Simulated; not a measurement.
**BGeC (doublet): one geometry, many settings at a displaced geometry (v2)**

Aim: run BGeC (doublet) at one geometry under a spread of methods and options, and see what each costs and gives.

Computed with an electronic-structure code, Gaussian basis. Level: the settings change from run to run.

18 further runs of the same task are left out: 9 that didn't finish, 9 set aside as unsound or not needed.

### 1 The geometry

The geometry is a PBE0/def2-TZVP stationary point (not a proven minimum) with its atoms shifted at random (size 0.100 Å). No spin-orbit coupling is included. The filled d shell of Ge may be among the frozen orbitals whatever the setting's name suggests; the logs give the count.

3 atoms, charge 0, spin multiplicity 2.

Atoms are counted from 1 here; the program's logs count them from 0.

Bond lengths: B1–C2 1.367 Å, C2–Ge3 1.768 Å. Angles: B1–C2–Ge3 170.5°.

### 2 MP2 on UHF/cc-pVDZ

Input file in.yaml:

```yaml
crystal:
  periodic: [false, false, false]
  atoms:
    - {symbol: B, position_ang: [0.084376, 0.005225, 1.493598]}
    - {symbol: C, position_ang: [-0.080498, 0.013599, 0.136191]}
    - {symbol: Ge, position_ang: [-0.003878, -0.018825, -1.629789]}
basis:
  gaussian: {orbitals: cc-pVDZ}
magnetization: {spin_polarized: true, initial_magnetization: 1}
correlation: {method: mp2, electrons: outside_noble_gas}
accuracy: high
scf: {lower_state_search: full}
output: {forces: true}
```

On the command line:

```console
dft run in.yaml --threads 1 --pin off --events-out ev --progress --plain --max-ram 2393MiB
```

Standard output, cut to the lines that bear on the results:

```text
Functional definition: HF
  name "HF"
  cite "Fock, Z. Phys. 61, 126 (1930) doi:10.1007/BF01340294"
  parent pbe
[...]
1092 factors; integrals over basis functions are off by at most 4.4e-9 eV
[...]
mean field -58170.89612113 eV, -2137.7410028019 hartree, gradient 2.7e-8 eV, S^2 1.093687; 18 other end points of the search recorded, 0 dependent functions left out
16 core orbitals not correlated: weight in the atoms' cores, before any rotation towards them, 0.998 or more for the frozen orbitals, at most 0.001 for the correlated occupied ones
reference -58170.89612113 eV, -2137.7410028019 hartree; 6, 5 occupied and 33, 34 virtual orbitals, 1092 factors
second order -6.51072566 eV of doubles, -0.00000000 eV of singles
[...]
Total energy: -58177.40684679 eV, -2137.9802675569 hartree
Atom 0 at     0.084376     0.005225     1.493598 Å, force     0.169916    -0.013975     0.949939 eV/Å
Atom 1 at    -0.080498     0.013599     0.136191 Å, force    -0.200588     0.015453    -1.209153 eV/Å
Atom 2 at    -0.003878    -0.018825    -1.629789 Å, force     0.030671    -0.001478     0.259215 eV/Å
Dipole moment:     0.040531    -0.009324    -0.276574 e Å
```

It took 35 s on 1 thread of Intel Xeon at 2.50GHz, shared host.

From the report: ⟨S²⟩ of the determinant 1.094 (pure doublet: 0.75).

### 3 MRCISD+Q(3,2)/STO-3G

Input file in.yaml:

```yaml
crystal:
  periodic: [false, false, false]
  atoms:
    - {symbol: B, position_ang: [0.084376, 0.005225, 1.493598]}
    - {symbol: C, position_ang: [-0.080498, 0.013599, 0.136191]}
    - {symbol: Ge, position_ang: [-0.003878, -0.018825, -1.629789]}
basis:
  gaussian: {orbitals: STO-3G}
magnetization: {spin_polarized: false, initial_magnetization: 1}
hamiltonian: {pseudopotentials: {relativity: scalar}}
correlation: {method: fic_mrcisd_q, electrons: valence, active_space: {window: {electrons: 3, orbitals: 2}}}
```

Same command.

Standard output, cut to the lines that bear on the results:

```text
Functional definition: HF
  name "HF"
  cite "Fock, Z. Phys. 61, 126 (1930) doi:10.1007/BF01340294"
  parent pbe
[...]
306 factors; integrals over basis functions are off by at most 6.8e-5 eV
[...]
mean field -57963.51599183 eV, -2130.1199236175 hartree, gradient 1.8e-6 eV, S^2 0.750000; 4 other end points of the search recorded, 0 dependent functions left out
reference -57963.51599183 eV, -2130.1199236175 hartree; 22, 21 occupied and 6, 7 virtual orbitals, 306 factors
state -57963.51599183 eV, -2130.1199236175 hartree
contracted CI cycle   1: correlation 0.00000000 eV, 0.0000000000 hartree, residual 1.39e1 eV
contracted CI cycle   2: correlation -4.04682936 eV, -0.1487182361 hartree, residual 2.93e0 eV
contracted CI cycle   3: correlation -4.33303862 eV, -0.1592362321 hartree, residual 1.14e0 eV
contracted CI cycle   4: correlation -4.37208292 eV, -0.1606710839 hartree, residual 3.67e-1 eV
contracted CI cycle   5: correlation -4.37622628 eV, -0.1608233497 hartree, residual 1.39e-1 eV
contracted CI cycle   6: correlation -4.37681058 eV, -0.1608448222 hartree, residual 5.22e-2 eV
contracted CI cycle   7: correlation -4.37689988 eV, -0.1608481040 hartree, residual 2.57e-2 eV
contracted CI cycle   8: correlation -4.37691993 eV, -0.1608488407 hartree, residual 1.27e-2 eV
contracted CI cycle   9: correlation -4.37692408 eV, -0.1608489932 hartree, residual 5.20e-3 eV
contracted CI cycle  10: correlation -4.37692470 eV, -0.1608490160 hartree, residual 2.32e-3 eV
contracted CI cycle  11: correlation -4.37692485 eV, -0.1608490216 hartree, residual 8.33e-4 eV
state -57963.51599183 eV, -2130.1199236175 hartree; corrected -57968.49063451 eV, -2130.3027383641 hartree
WARN: 1 active orbitals are nearly empty or full. The corrections depend on them more than the energy does, and are more stable in an active space without them
Total energy: -57968.49063451 eV, -2130.3027383641 hartree
Relativity: scalar
```

Wall time 6.5 s (1 thread of Intel Xeon at 2.50GHz, shared host).

From the report: 1 determinant; active occupations 2.00, 1.00. The report marks this result as in doubt.

### 4 CCSD(T)/cc-pVDZ

Input file in.yaml:

```yaml
crystal:
  periodic: [false, false, false]
  atoms:
    - {symbol: B, position_ang: [0.084376, 0.005225, 1.493598]}
    - {symbol: C, position_ang: [-0.080498, 0.013599, 0.136191]}
    - {symbol: Ge, position_ang: [-0.003878, -0.018825, -1.629789]}
basis:
  gaussian: {orbitals: cc-pVDZ, fitting: {mean_field: def2-universal-jkfit}}
magnetization: {spin_polarized: false, initial_magnetization: 1}
hamiltonian: {xc: {name: r2SCAN}}
correlation: {method: ccsd_t, electrons: outside_noble_gas}
accuracy: high
output: {forces: true}
```

Launched as before.

Standard output, cut to the lines that bear on the results:

```text
Functional definition: r2SCAN
  name "r2SCAN"
  cite "Furness, Kaplan, Ning, Perdew & Sun, J. Phys. Chem. Lett. 11, 8208 (2020) doi:10.1021/acs.jpclett.0c02405"
  cite "Furness, Kaplan, Ning, Perdew & Sun, J. Phys. Chem. Lett. 11, 9248 (2020) doi:10.1021/acs.jpclett.0c03077"
  parent r2scan
[...]
416 factors; integrals over basis functions are off by at most 3.8e-2 eV
[...]
mean field -58224.49132560 eV, -2139.7105902382 hartree, gradient 2.6e-8 eV, S^2 0.750000; 0 other end points of the search recorded, 0 dependent functions left out
[...]
16 core orbitals not correlated: weight in the atoms' cores, before any rotation towards them, 0.998 or more for the frozen orbitals, at most 0.001 for the correlated occupied ones
reference -58169.98254497 eV, -2137.7074294974 hartree; 6, 5 occupied and 33, 34 virtual orbitals, 416 factors
second order -7.51175226 eV of doubles, -0.38314664 eV of singles
cycle   1  -7.27594879 eV  change    6.1e-1 eV  update   1.4e-1
[...]
cycle  30  -7.78590104 eV  change   -1.1e-9 eV  update  9.8e-10
perturbative correction -0.59298349 eV, -0.0217917414 hartree
[...]
Total energy: -58178.36142950 eV, -2138.0153478246 hartree
Atom 0 at     0.084376     0.005225     1.493598 Å, force     0.210377    -0.009998     1.789766 eV/Å
Atom 1 at    -0.080498     0.013599     0.136191 Å, force    -0.239142     0.023649    -1.002548 eV/Å
Atom 2 at    -0.003878    -0.018825    -1.629789 Å, force     0.028765    -0.013652    -0.787217 eV/Å
Dipole moment:     0.026584    -0.006426    -0.207487 e Å
```

Wall time 61 s (1 thread of Intel Xeon at 2.50GHz, shared host).

From the report: correlation -8.3789 eV; T1 0.028; largest double amplitude 0.08. The orbitals are Kohn-Sham ones, so correlation energy and T1 don't compare with those on Hartree-Fock orbitals.

### 5 BCCD(T) on UHF/STO-3G

Input file in.yaml:

```yaml
crystal:
  periodic: [false, false, false]
  atoms:
    - {symbol: B, position_ang: [0.084376, 0.005225, 1.493598]}
    - {symbol: C, position_ang: [-0.080498, 0.013599, 0.136191]}
    - {symbol: Ge, position_ang: [-0.003878, -0.018825, -1.629789]}
basis:
  gaussian: {orbitals: STO-3G}
magnetization: {spin_polarized: true, initial_magnetization: 1}
hamiltonian: {pseudopotentials: {relativity: none}}
correlation: {method: bccd_t, electrons: all}
accuracy: high
scf: {omitted_lower_state_checks: [cluster_reference]}
```

The command is unchanged.

Standard output, cut to the lines that bear on the results:

```text
Functional definition: HF
  name "HF"
  cite "Fock, Z. Phys. 61, 126 (1930) doi:10.1007/BF01340294"
  parent pbe
[...]
403 factors; integrals over basis functions are off by at most 3.4e-9 eV
[...]
mean field -57506.13641296 eV, -2113.3115341170 hartree, gradient 2.1e-8 eV, S^2 1.343279; 20 other end points of the search recorded, 0 dependent functions left out
reference -57506.13641296 eV, -2113.3115341170 hartree; 22, 21 occupied and 6, 7 virtual orbitals, 403 factors
second order -3.74422906 eV of doubles, -0.00000000 eV of singles
cycle   1  -3.97344981 eV  change   -2.3e-1 eV  update   1.1e-1
[...]
cycle  40  -4.38858837 eV  change    1.0e-9 eV  update   1.9e-9
perturbative correction -0.49650210 eV, -0.0182461156 hartree
Total energy: -57511.02150342 eV, -2113.4910578803 hartree
Checks for a lower state left out: cluster_reference
```

It took 19 s on 1 thread of Intel Xeon at 2.50GHz, shared host.

From the report: ⟨S²⟩ of the determinant 1.343 (pure doublet: 0.75); correlation -4.8851 eV; largest double amplitude 0.09. The determinant is far from a pure spin state, so its energy mixes those of several spin states (harmless only where they are near-degenerate, as at dissociation).

### 6 CCSD(T) on ROHF/6-31G*

Input file in.yaml:

```yaml
crystal:
  periodic: [false, false, false]
  atoms:
    - {symbol: B, position_ang: [0.084376, 0.005225, 1.493598]}
    - {symbol: C, position_ang: [-0.080498, 0.013599, 0.136191]}
    - {symbol: Ge, position_ang: [-0.003878, -0.018825, -1.629789]}
basis:
  gaussian: {orbitals: "6-31G*", point_charges: [{charge: -0.50, position_ang: [4.762, -0.867, -0.358]}]}
magnetization: {spin_polarized: false, initial_magnetization: 1}
correlation: {method: ccsd_t, electrons: outside_noble_gas, diis_vectors: 12}
scf: {lower_state_search: full}
output: {forces: true}
```

Launched as before.

Standard output, cut to the lines that bear on the results:

```text
Functional definition: HF
  name "HF"
  cite "Fock, Z. Phys. 61, 126 (1930) doi:10.1007/BF01340294"
  parent pbe
[...]
593 factors; integrals over basis functions are off by at most 1.2e-3 eV
[...]
mean field -58163.56555527 eV, -2137.4716094756 hartree, gradient 2.4e-6 eV, S^2 0.750000; 11 other end points of the search recorded, 0 dependent functions left out
[...]
determinant -58163.56555527 eV, -2137.4716094756 hartree, with singles and doubles -58170.96258490 eV, -2137.7434453003 hartree
determinant -58161.93525427 eV, -2137.4116970187 hartree, with singles and doubles -58169.09407730 eV, -2137.6747789128 hartree
determinant -58161.93356253 eV, -2137.4116348485 hartree, with singles and doubles -58169.11217408 eV, -2137.6754439572 hartree
determinant -58161.88815734 eV, -2137.4099662386 hartree, with singles and doubles -58169.05260668 eV, -2137.6732548956 hartree
16 core orbitals not correlated: weight in the atoms' cores, before any rotation towards them, 0.999 or more for the frozen orbitals, at most 0.001 for the correlated occupied ones
reference -58163.56555527 eV, -2137.4716094756 hartree; 6, 5 occupied and 43, 44 virtual orbitals, 593 factors
second order -6.93748384 eV of doubles, -0.03165956 eV of singles
cycle   1  -7.39784352 eV  change   -8.1e-4 eV  update   2.7e-3
[...]
cycle  13  -7.40030454 eV  change   -3.6e-7 eV  update   7.6e-7
perturbative correction -0.56442905 eV, -0.0207423848 hartree
[...]
Total energy: -58171.53028886 eV, -2137.7643080361 hartree
Atom 0 at     0.084376     0.005225     1.493598 Å, force     0.147733    -0.010166     1.080355 eV/Å
Atom 1 at    -0.080498     0.013599     0.136191 Å, force    -0.207146     0.025516    -0.676432 eV/Å
Atom 2 at    -0.003878    -0.018825    -1.629789 Å, force     0.069399    -0.017062    -0.390439 eV/Å
Dipole moment:     0.116243    -0.021224    -0.087181 e Å
```

It took 56 s on 1 thread of Intel Xeon at 2.50GHz, shared host.

From the report: correlation -7.9647 eV; T1 0.036; largest double amplitude 0.08.

### 7 CCSD(T) on ROHF/STO-3G

Input file in.yaml:

```yaml
crystal:
  periodic: [false, false, false]
  atoms:
    - {symbol: B, position_ang: [0.084376, 0.005225, 1.493598]}
    - {symbol: C, position_ang: [-0.080498, 0.013599, 0.136191]}
    - {symbol: Ge, position_ang: [-0.003878, -0.018825, -1.629789]}
basis:
  gaussian: {orbitals: STO-3G}
magnetization: {spin_polarized: false, initial_magnetization: 1}
correlation: {method: ccsd_t, electrons: all}
```

The command is unchanged.

Standard output, cut to the lines that bear on the results:

```text
Functional definition: HF
  name "HF"
  cite "Fock, Z. Phys. 61, 126 (1930) doi:10.1007/BF01340294"
  parent pbe
[...]
306 factors; integrals over basis functions are off by at most 6.8e-5 eV
[...]
mean field -57505.70621302 eV, -2113.2957245609 hartree, gradient 2.6e-6 eV, S^2 0.750000; 4 other end points of the search recorded, 0 dependent functions left out
[...]
determinant -57505.70621302 eV, -2113.2957245609 hartree, with singles and doubles -57510.53399383 eV, -2113.4731422333 hartree
determinant -57503.68041799 eV, -2113.2212779667 hartree, with singles and doubles -57507.84406905 eV, -2113.3742893208 hartree
unrestricted determinant -57506.13631002 eV, -2113.3115303342 hartree, S^2 1.3432
reference -57505.70621302 eV, -2113.2957245609 hartree; 22, 21 occupied and 6, 7 virtual orbitals, 306 factors
second order -4.62451544 eV of doubles, -0.03375975 eV of singles
cycle   1  -4.82719152 eV  change    5.9e-4 eV  update   3.2e-3
[...]
cycle  10  -4.83092933 eV  change    1.2e-5 eV  update   2.2e-5
perturbative correction -0.51724713 eV, -0.0190084813 hartree
Total energy: -57511.05438948 eV, -2113.4922664208 hartree
```

Wall time 17 s (1 thread of Intel Xeon at 2.50GHz, shared host).

From the report: correlation -5.3482 eV; T1 0.021; largest double amplitude 0.10.

### 8 All runs side by side

 † marks a result that the program doubts.

```csv
level,correlated,functions,energy (eV),time
MP2 on UHF/cc-pVDZ,outside noble gas,55,-58177.4068,35 s
"MRCISD+Q(3,2)/STO-3G (relativity set) †",valence,28,-57968.4906,6.5 s
CCSD(T)/cc-pVDZ (on r2SCAN orbitals),outside noble gas,55,-58178.3614,61 s
BCCD(T) on UHF/STO-3G,all,28,-57511.0215,19 s
CCSD(T) on ROHF/6-31G* (beside a point charge),outside noble gas,65,-58171.5303,56 s
CCSD(T) on ROHF/STO-3G,all,28,-57511.0544,17 s
```

### 9 What came out

| quantity | value |
| --- | --- |
| runs | 6 |
| quickest | MRCISD+Q(3,2)/STO-3G (relativity set) †, 6.5 s |
| slowest | CCSD(T)/cc-pVDZ (on r2SCAN orbitals), 61 s |

What this shows: Total energies in different bases, with other cores or another treatment of relativity can't be set against each other. CCSD(T)/cc-pVDZ (on r2SCAN orbitals) took 9 times as long as MRCISD+Q(3,2)/STO-3G (relativity set) †; the jobs differ in more than the method.
